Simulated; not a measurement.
# P: rattled cells, part 2 of 2

Aim: for P, compute energies and forces of randomly disturbed cells.

DFT PBE, scalar-relativistic, plane waves, PAW.

### 7 Point rms move = 0.035 Å

input.yaml reads:

```yaml
crystal:
  lattice:
    - [3.2472216892, 0.0026272243, 0.020882716]
    - [0.0278881946, 35.2422347915, -0.1903147246]
    - [0.0294575304, -0.0252905626, 4.6665812596]
  atoms:
    - { symbol: P, position: [0.0065949727, 0.9698975608, 0.591823699] }
    - { symbol: P, position: [0.0017931715, 0.0299103841, 0.4069994108] }
    - { symbol: P, position: [0.4951122991, 0.0286769717, 0.0896230459] }
    - { symbol: P, position: [0.4964995567, 0.9715150834, 0.9115538442] }
basis:
  ecutwfc: 250.0
kpoints:
  mp_grid: { grid: [8, 1, 6] }
hamiltonian:
  xc: pbe
scf:
  occupations: { method: gaussian, width: 0.05 }
output:
  forces: true
  stress: true
  eigenvalues: true
```

Launch:

```
> dft run input.yaml --threads 1 --pin off --max-ram 2560MiB --backend cpu --events-out ev --progress --plain --runs-dir out
```

What it wrote:

```text
Warning: basis.ecutwfc = 250 eV is below the records' recommended 420 eV, and the density's cutoff is lower with it unless basis.ecutrho_ratio is high enough to keep the records' density cutoff: compare with a run at a higher cutoff
Warning: RAYON_NUM_THREADS=1 ignored (pool sized by the plan → 1); use --threads N
Engine: dft, x86_64-unknown-linux-gnu
Pseudopotentials: kind: paw
Pseudopotential: P, paw, valence charge 5, recommended cutoff 420 eV (normal), P.paw
Functional definition: PBE
  parameter kappa = 0.804
  parameter beta = 0.06672455060314922
  exchange = pbe_x(kappa = kappa, mu = beta*pi^2/3)
  correlation = pbe_c(beta = beta)
Crystal: 4 atoms, lattice volume = 534.003 Å³
Basis set: ecut = 250 eV, 4783 PW (Γ), exchange–correlation on 36×384×50 points (8 copies of the dense FFT grid, shifted against one another)
Bands: 14, of which v1, the nominal top of the filled ones, is band 10 counted from 1 (9 counted from 0)
Symmetry: 1 space group operations
Space group: P1 (ITA 1), of the structure as read, at distance tolerance 8.1e-5 Å
k-points: 26 of 48 (time reversal used)
Non-local potential: P, projectors of the file, l = 0: 2, l = 1: 2, l = 2: 2
PAW form: soft (Blöchl's): semilocal exchange-correlation on the pseudo side does not see the compensation charge
PAW one-centre angular grid: P, 110 points (default); XC on 64 Gauss nodes
Initial density: superposition of atomic densities (neutral atoms: chi_scale 0, normalization atom), corrected by the library's trained network
Initial wavefunctions: pseudopotential atomic-orbital guess
Functional: x = pbe(κ = 0.804, μ = 0.2195149727645171), c = pbe(β = 0.06672455060314922)
SCF iter   1: F=—  HF=-3021.883468 eV  |F-HF|=—  |Δ(HF+E_count)|=         —  Δρ=1.99e-3  dr2=1.46e-2  ethr=1.77e-3  ⟨swp⟩=10.9  Hψ=3330  notcnv=0
preconditioner: auto → Resta (q_TF=auto, 1.578 Å⁻¹)  ε∞=1.7  [insulator: Δε(μ)=0.986 eV  Ē_g=8.876 eV  σ=0.050 eV  W_gap=1.00  n_scr=34 (ndim 8)  ℏωp=7.2 eV  f_vac=0.808  D(μ)=0.00/eV (n_scr^D=0)  ε∞_Penn≈1.7  vacuum switching on, ρ_ref=5.7e-3 e/Å³]
SCF iter   2: F=—  HF=-3021.885512 eV  |F-HF|=—  |Δ(HF+E_count)|=   2.04e-3  Δρ=9.59e-4  dr2=1.77e-3  ethr=7.31e-5  ⟨swp⟩=2.5  Hψ=883  notcnv=0
SCF iter   3: F=—  HF=-3021.887005 eV  |F-HF|=—  |Δ(HF+E_count)|=   1.49e-3  Δρ=3.44e-4  dr2=5.19e-4  ethr=8.85e-6  ⟨swp⟩=2.6  Hψ=622  notcnv=0
SCF iter   4: F=—  HF=-3021.887309 eV  |F-HF|=—  |Δ(HF+E_count)|=   3.03e-4  Δρ=1.44e-4  dr2=7.67e-4  ethr=2.60e-6  ⟨swp⟩=2.6  Hψ=591  notcnv=0
SCF iter   5: F=—  HF=-3021.887237 eV  |F-HF|=—  |Δ(HF+E_count)|=   7.13e-5  Δρ=5.35e-5  dr2=8.76e-6  ethr=2.60e-6  ⟨swp⟩=2.0  Hψ=430  notcnv=0
SCF iter   6: F=—  HF=-3021.887383 eV  |F-HF|=—  |Δ(HF+E_count)|=   1.46e-4  Δρ=1.42e-5  dr2=8.80e-7  ethr=4.38e-8  ⟨swp⟩=2.4  Hψ=653  notcnv=0
SCF iter   7: F=—  HF=-3021.887384 eV  |F-HF|=—  |Δ(HF+E_count)|=   4.59e-7  Δρ=3.74e-6  dr2=1.18e-7  ethr=4.40e-9  ⟨swp⟩=2.5  Hψ=627  notcnv=0
SCF iter   8: F=-3021.887384 eV  HF=-3021.887384 eV  |F-HF|=4.15e-9  |Δ(HF+E_count)|=   5.11e-9  Δρ=9.57e-7  dr2=3.46e-9  ethr=5.00e-10  ⟨swp⟩=7.4  Hψ=1918  notcnv=0
SCF 1 converged in 8 iterations: F = -3021.887384 eV  dr2 = 3.46e-9
SCF converged after 8 iterations
Free energy (F): -3021.887384 eV
Harris-Foulkes:  -3021.887384 eV  (|F-HF|=4.15e-9)
Internal energy: -3021.887384 eV  (E = F + TS)
E sigma→0 (E₀):  -3021.887384 eV
Fermi energy:    -2.882464 eV
--- Per-component energies (eV) ---
  E_band       = -190.955520
  E_kinetic    = 279.766022
  E_local      = -11237.299813  (includes V_loc(G=0)·N_el)
  E_nonlocal   = 136.343149
  E_hartree    = 5451.158636
  E_xc         = -244.994757
  E_vxc        = -241.656363  (∫ρ·V_xc dr)
  E_paw        = -2277.659653  (= ΣΔE_a)
  E_vpaw       = -30.426857  (= ΣTr[D̂ρ^β])
  E_aug_tail   = 0.000135  (compensation charges beyond the density's cutoff)
  E_ewald      = 4870.798898
  E_smearing   = -0.000000  (= −TS)
  E_closure    = -0.000000  (closes the sum)
  Σ components = -3021.887384   (vs F -3021.887384, Δ=0.00e0)
--- Forces (eV/Å), atoms counted from 1 ---
  atom   1  P     -0.18535458     0.25231327    -0.05788831
  atom   2  P     -0.41659920    -0.23540383     0.22792794
  atom   3  P      0.44663453     0.90789284     0.03992303
  atom   4  P      0.15531957    -0.92479580    -0.20996307
  max |Σ_I F_I| component: 6.49e-6 eV/Å
--- Stress (GPa, compression-positive) ---
        0.533669       0.017376      -0.177811
        0.017376       0.395612       0.164872
       -0.177811       0.164872       0.169992
  P = ⅓ Tr σ = 0.3664 GPa (3.664 kbar)
--- Band table (eV; the first three rows and the last of 26) ---
  k-point 0: bands = ["-18.5126", "-15.9627", "-12.7139", "-9.1468", "-8.0103", "-7.9822", "-6.6137", "-5.0461", "-4.9694", "-3.3805", "-2.3845", "-1.5614", "-0.5059", "0.0044"]
  k-point 1: bands = ["-18.3810", "-16.1746", "-12.6913", "-9.8064", "-7.6429", "-7.4627", "-6.5141", "-5.0953", "-4.5706", "-4.1599", "-1.6502", "-1.4692", "-0.7465", "-0.0309"]
  k-point 2: bands = ["-18.0048", "-16.7202", "-12.4429", "-10.8629", "-7.0596", "-6.2488", "-6.1940", "-5.3913", "-5.3030", "-4.0090", "-1.2340", "-1.1236", "-0.6072", "0.0559"]
  k-point 25: bands = ["-15.4732", "-15.0380", "-13.3262", "-13.1518", "-8.5548", "-8.2824", "-7.9392", "-7.8050", "-4.4528", "-4.3134", "-1.0413", "-0.8637", "0.1481", "0.3702"]
```

It took 2.8 s on 1 thread of AMD EPYC 9R45 (Zen 5), shared host; peak memory 0.45 GiB.

### 8 At rms move = 0.486 Å

input.yaml reads:

```yaml
crystal:
  lattice:
    - [3.2481924033, -0.0452146135, 0.0451790914]
    - [-0.4799567191, 35.9374270946, 0.4396698643]
    - [0.0637304297, 0.058426894, 4.4770466133]
  atoms:
    - { symbol: P, position: [0.0502570527, 0.9673574698, 0.7017875662] }
    - { symbol: P, position: [-0.0052741394, 0.0390259214, 0.4749210626] }
    - { symbol: P, position: [0.4754137216, 0.0264306016, 0.0463628035] }
    - { symbol: P, position: [0.4796033651, 0.9671860072, 0.7769285677] }
basis:
  ecutwfc: 250.0
kpoints:
  mp_grid: { grid: [8, 1, 6] }
hamiltonian:
  xc: pbe
scf:
  occupations: { method: gaussian, width: 0.05 }
output:
  forces: true
  stress: true
  eigenvalues: true
```

Launch:

```
> dft run input.yaml --threads 1 --pin off --max-ram 2560MiB --backend cpu --events-out ev --progress --plain --runs-dir out
```

What it wrote:

```text
[... 32 lines left out ...]
SCF 1 converged in 9 iterations: F = -3007.265900 eV  dr2 = 2.42e-8
SCF converged after 9 iterations
Free energy (F): -3007.265900 eV
Harris-Foulkes:  -3007.265900 eV  (|F-HF|=5.46e-8)
Internal energy: -3007.259745 eV  (E = F + TS)
E sigma→0 (E₀):  -3007.262823 eV
Entropy (-TS):   -0.006155 eV (-1.539 meV/atom)
Fermi energy:    -2.596199 eV
--- Per-component energies (eV) ---
  E_band       = -186.846656
  E_kinetic    = 299.366863
  E_local      = -11753.635057  (includes V_loc(G=0)·N_el)
  E_nonlocal   = 148.110094
  E_hartree    = 5699.197868
  E_xc         = -249.287214
  E_vxc        = -246.704719  (∫ρ·V_xc dr)
  E_paw        = -2280.181630  (= ΣΔE_a)
  E_vpaw       = -32.383298  (= ΣTr[D̂ρ^β])
  E_aug_tail   = 0.000130  (compensation charges beyond the density's cutoff)
  E_ewald      = 5129.169201
  E_smearing   = -0.006155  (= −TS)
  E_closure    = 0.000000  (closes the sum)
  Σ components = -3007.265900   (vs F -3007.265900, Δ=0.00e0)
--- Forces (eV/Å), atoms counted from 1 ---
  atom   1  P    -41.03435279     0.67048024   -15.18404834
  atom   2  P     -0.30282169    -1.04577619    -2.18465809
  atom   3  P      0.61740843     0.69088608     2.24185375
  atom   4  P     40.71967470    -0.31551341    15.12681963
  max |Σ_I F_I| component: 9.14e-5 eV/Å
--- Stress (GPa, compression-positive) ---
       24.264548      -0.193430       4.759106
       -0.193430      -0.380099      -0.364671
        4.759106      -0.364671      -0.216719
  P = ⅓ Tr σ = 7.8892 GPa (78.892 kbar)
--- Band table (eV; the first three rows and the last of 26) ---
  k-point 0: bands = ["-20.0765", "-15.0124", "-10.7523", "-10.7311", "-9.5405", "-8.3472", "-6.3872", "-4.6596", "-3.7893", "-2.9603", "-2.1414", "-0.5350", "0.2486", "0.9930"]
  k-point 1: bands = ["-20.0575", "-14.8894", "-11.3480", "-10.7220", "-9.4533", "-8.5538", "-5.7641", "-4.5688", "-3.5188", "-2.8407", "-2.2799", "-0.4494", "0.5051", "0.7225"]
  k-point 2: bands = ["-20.0178", "-14.5584", "-12.3028", "-10.7078", "-9.5729", "-8.7185", "-4.9780", "-4.2213", "-2.8292", "-2.5667", "-2.4659", "-0.3184", "0.2586", "0.6486"]
  k-point 25: bands = ["-17.8911", "-15.7243", "-12.1668", "-11.6700", "-8.5565", "-7.8823", "-7.5055", "-6.0696", "-5.4920", "-4.6656", "-2.0204", "-1.8386", "0.4184", "1.1635"]
```

Run time: 3.1 s. Hardware: 1 thread of AMD EPYC 9R45 (Zen 5), shared host; peak memory 0.45 GiB.

### 9 At rms move = 0.107 Å

input.yaml reads:

```yaml
crystal:
  lattice:
    - [3.4381782256, -0.0426517042, -0.0217948651]
    - [-0.4527512331, 30.2051374165, 2.0397981009]
    - [-0.0307442243, 0.2710648993, 4.6990676013]
  atoms:
    - { symbol: P, position: [0.0202823735, 0.9713566785, 0.5908413501] }
    - { symbol: P, position: [0.0109208051, 0.0300285158, 0.3860061754] }
    - { symbol: P, position: [0.5009970132, 0.0311253855, 0.1045560432] }
    - { symbol: P, position: [0.4677998082, 0.9674894202, 0.9185964313] }
basis:
  ecutwfc: 250.0
kpoints:
  mp_grid: { grid: [8, 1, 6] }
hamiltonian:
  xc: pbe
scf:
  occupations: { method: gaussian, width: 0.05 }
output:
  forces: true
  stress: true
  eigenvalues: true
```

Launch:

```
> dft run input.yaml --threads 1 --pin off --max-ram 2560MiB --backend cpu --events-out ev --progress --plain --runs-dir out
```

What it wrote:

```text
Warning: basis.ecutwfc = 250 eV is below the records' recommended 420 eV, and the density's cutoff is lower with it unless basis.ecutrho_ratio is high enough to keep the records' density cutoff: compare with a run at a higher cutoff
Warning: RAYON_NUM_THREADS=1 ignored (pool sized by the plan → 1); use --threads N
[... 8 set-up lines as earlier in the session ...]
Crystal: 4 atoms, lattice volume = 485.995 Å³
Basis set: ecut = 250 eV, 4391 PW (Γ), exchange–correlation on 36×320×50 points (8 copies of the dense FFT grid, shifted against one another)
Bands: 14, of which v1, the nominal top of the filled ones, is band 10 counted from 1 (9 counted from 0)
[... 1 set-up line as earlier in the session ...]
Space group: P1 (ITA 1), of the structure as read, at distance tolerance 7.9e-5 Å
k-points: 26 of 48 (time reversal used)
[... 6 set-up lines as earlier in the session ...]
SCF iter   1: F=—  HF=-3020.658545 eV  |F-HF|=—  |Δ(HF+E_count)|=         —  Δρ=2.46e-3  dr2=2.97e-2  ethr=1.77e-3  ⟨swp⟩=12.8  Hψ=3774  notcnv=0
preconditioner: auto → Resta (q_TF=auto, 1.603 Å⁻¹)  ε∞=1.7  [insulator: Δε(μ)=0.610 eV  Ē_g=8.910 eV  σ=0.050 eV  W_gap=1.00  n_scr=32 (ndim 8)  ℏωp=7.5 eV  f_vac=0.785  D(μ)=0.00/eV (n_scr^D=0)  ε∞_Penn≈1.7  vacuum switching on, ρ_ref=5.8e-3 e/Å³]
SCF iter   2: F=—  HF=-3020.657289 eV  |F-HF|=—  |Δ(HF+E_count)|=   1.26e-3  Δρ=1.14e-3  dr2=8.47e-3  ethr=1.48e-4  ⟨swp⟩=3.7  Hψ=965  notcnv=0
SCF iter   3: F=—  HF=-3020.658908 eV  |F-HF|=—  |Δ(HF+E_count)|=   1.62e-3  Δρ=6.76e-4  dr2=9.89e-3  ethr=4.23e-5  ⟨swp⟩=3.0  Hψ=757  notcnv=0
SCF iter   4: F=—  HF=-3020.658017 eV  |F-HF|=—  |Δ(HF+E_count)|=   8.91e-4  Δρ=2.48e-4  dr2=2.18e-4  ethr=4.23e-5  ⟨swp⟩=2.0  Hψ=447  notcnv=0
SCF iter   5: F=—  HF=-3020.658213 eV  |F-HF|=—  |Δ(HF+E_count)|=   1.96e-4  Δρ=8.17e-5  dr2=3.20e-5  ethr=1.09e-6  ⟨swp⟩=2.8  Hψ=696  notcnv=0
SCF iter   6: F=—  HF=-3020.658130 eV  |F-HF|=—  |Δ(HF+E_count)|=   8.33e-5  Δρ=1.99e-5  dr2=1.86e-6  ethr=1.60e-7  ⟨swp⟩=2.9  Hψ=631  notcnv=0
SCF iter   7: F=—  HF=-3020.658130 eV  |F-HF|=—  |Δ(HF+E_count)|=   4.85e-7  Δρ=4.32e-6  dr2=1.56e-7  ethr=9.30e-9  ⟨swp⟩=2.7  Hψ=703  notcnv=0
SCF iter   8: F=-3020.658130 eV  HF=-3020.658130 eV  |F-HF|=6.97e-9  |Δ(HF+E_count)|=   8.03e-9  Δρ=1.53e-6  dr2=9.30e-9  ethr=5.00e-10  ⟨swp⟩=8.4  Hψ=2055  notcnv=0
SCF 1 converged in 8 iterations: F = -3020.658130 eV  dr2 = 9.30e-9
SCF converged after 8 iterations
Free energy (F): -3020.658130 eV
Harris-Foulkes:  -3020.658130 eV  (|F-HF|=6.97e-9)
Internal energy: -3020.658130 eV  (E = F + TS)
E sigma→0 (E₀):  -3020.658130 eV
Fermi energy:    -3.044692 eV
--- Per-component energies (eV) ---
  E_band       = -193.619597
  E_kinetic    = 284.473076
  E_local      = -8864.192543  (includes V_loc(G=0)·N_el)
  E_nonlocal   = 137.513929
  E_hartree    = 4261.274251
  E_xc         = -246.317248
  E_vxc        = -243.284958  (∫ρ·V_xc dr)
  E_paw        = -2277.991371  (= ΣΔE_a)
  E_vpaw       = -30.677582  (= ΣTr[D̂ρ^β])
  E_aug_tail   = 0.000132  (compensation charges beyond the density's cutoff)
  E_ewald      = 3684.581644
  E_smearing   = -0.000000  (= −TS)
  E_closure    = -0.000000  (closes the sum)
  Σ components = -3020.658130   (vs F -3020.658130, Δ=0.00e0)
--- Forces (eV/Å), atoms counted from 1 ---
  atom   1  P     -1.20330044    -5.96762680     3.05817781
  atom   2  P     -0.34700161     5.95556716    -1.32105300
  atom   3  P      0.24748851     0.77777382    -1.63566921
  atom   4  P      1.30281808    -0.76571918    -0.10146461
  max |Σ_I F_I| component: 9.01e-6 eV/Å
--- Stress (GPa, compression-positive) ---
       -0.542500      -0.066446       0.561350
       -0.066446       3.859005      -1.672324
        0.561350      -1.672323       1.197164
  P = ⅓ Tr σ = 1.5046 GPa (15.046 kbar)
--- Band table (eV; the first three rows and the last of 26) ---
  k-point 0: bands = ["-18.9412", "-15.4125", "-13.6437", "-9.0853", "-8.1733", "-7.9287", "-7.3183", "-5.3151", "-4.2321", "-3.4075", "-2.7369", "-1.9461", "-1.1387", "-0.6678"]
  k-point 1: bands = ["-18.8268", "-15.8285", "-13.2900", "-9.6347", "-7.8757", "-7.7277", "-7.0487", "-5.4459", "-4.1203", "-3.7149", "-2.7599", "-2.0971", "-0.7365", "-0.5847"]
  k-point 2: bands = ["-18.5255", "-16.5528", "-12.6098", "-10.6033", "-7.6598", "-6.8566", "-6.4859", "-5.7363", "-4.7507", "-4.2092", "-2.4288", "-2.0569", "-0.4651", "0.2621"]
  k-point 25: bands = ["-16.8301", "-15.4547", "-13.7083", "-12.6620", "-8.6909", "-8.3418", "-7.8350", "-7.6761", "-4.0165", "-3.9256", "-1.0451", "-0.7366", "-0.2074", "0.7467"]
```

Run time: 2.6 s. Hardware: 1 thread of AMD EPYC 9R45 (Zen 5), shared host; peak memory 0.43 GiB.

### 10 All points together

Collected from the runs (energy zero: the undisturbed cell):

```csv
rms move (Å),ΔE (meV/atom),largest force (eV/Å),shortest distance (Å),pressure (GPa),gap on the mesh (eV)
0.000,0.0,0.30,2.20,0.3,0.93
0.035,13.9,1.01,2.17,0.4,1.00
0.045,19.0,0.81,2.18,-0.1,0.89
0.107,321.2,6.81,1.91,1.5,0.57
0.190,420.3,6.68,1.89,2.5,0.00
0.486,3669.2,43.76,1.44,7.9,0.00
```

Where the gap reads zero, the mesh chosen for the insulator is on the coarse side.

### 11 Outcome

What follows sums up all 2 parts.

| quantity | value |
| --- | --- |
| costliest cell | 3669.2 meV/atom at an rms move of 0.486 Å |

In words: The settings of these runs were drawn from a wide range and may not be converged. The cost runs from 13.9 to 3669.2 meV/atom. Energy over the square of the rms move lies between 9.3 and 27.8 eV/Å² per atom; a harmonic solid under isotropic random moves would keep it roughly constant, while strain and close contacts change it. The gap on the mesh, 0.93 eV at the start, reads zero at rms move = 0.190. The settings are coarse, so take the values as rough. The cell holds empty space of several Å, a single layer or slab in vacuum, so volume, pressure and the long edge depend on that space. Where forces pass 15 eV/Å atoms stand far too close, the PAW spheres overlap strongly and those numbers are rough.
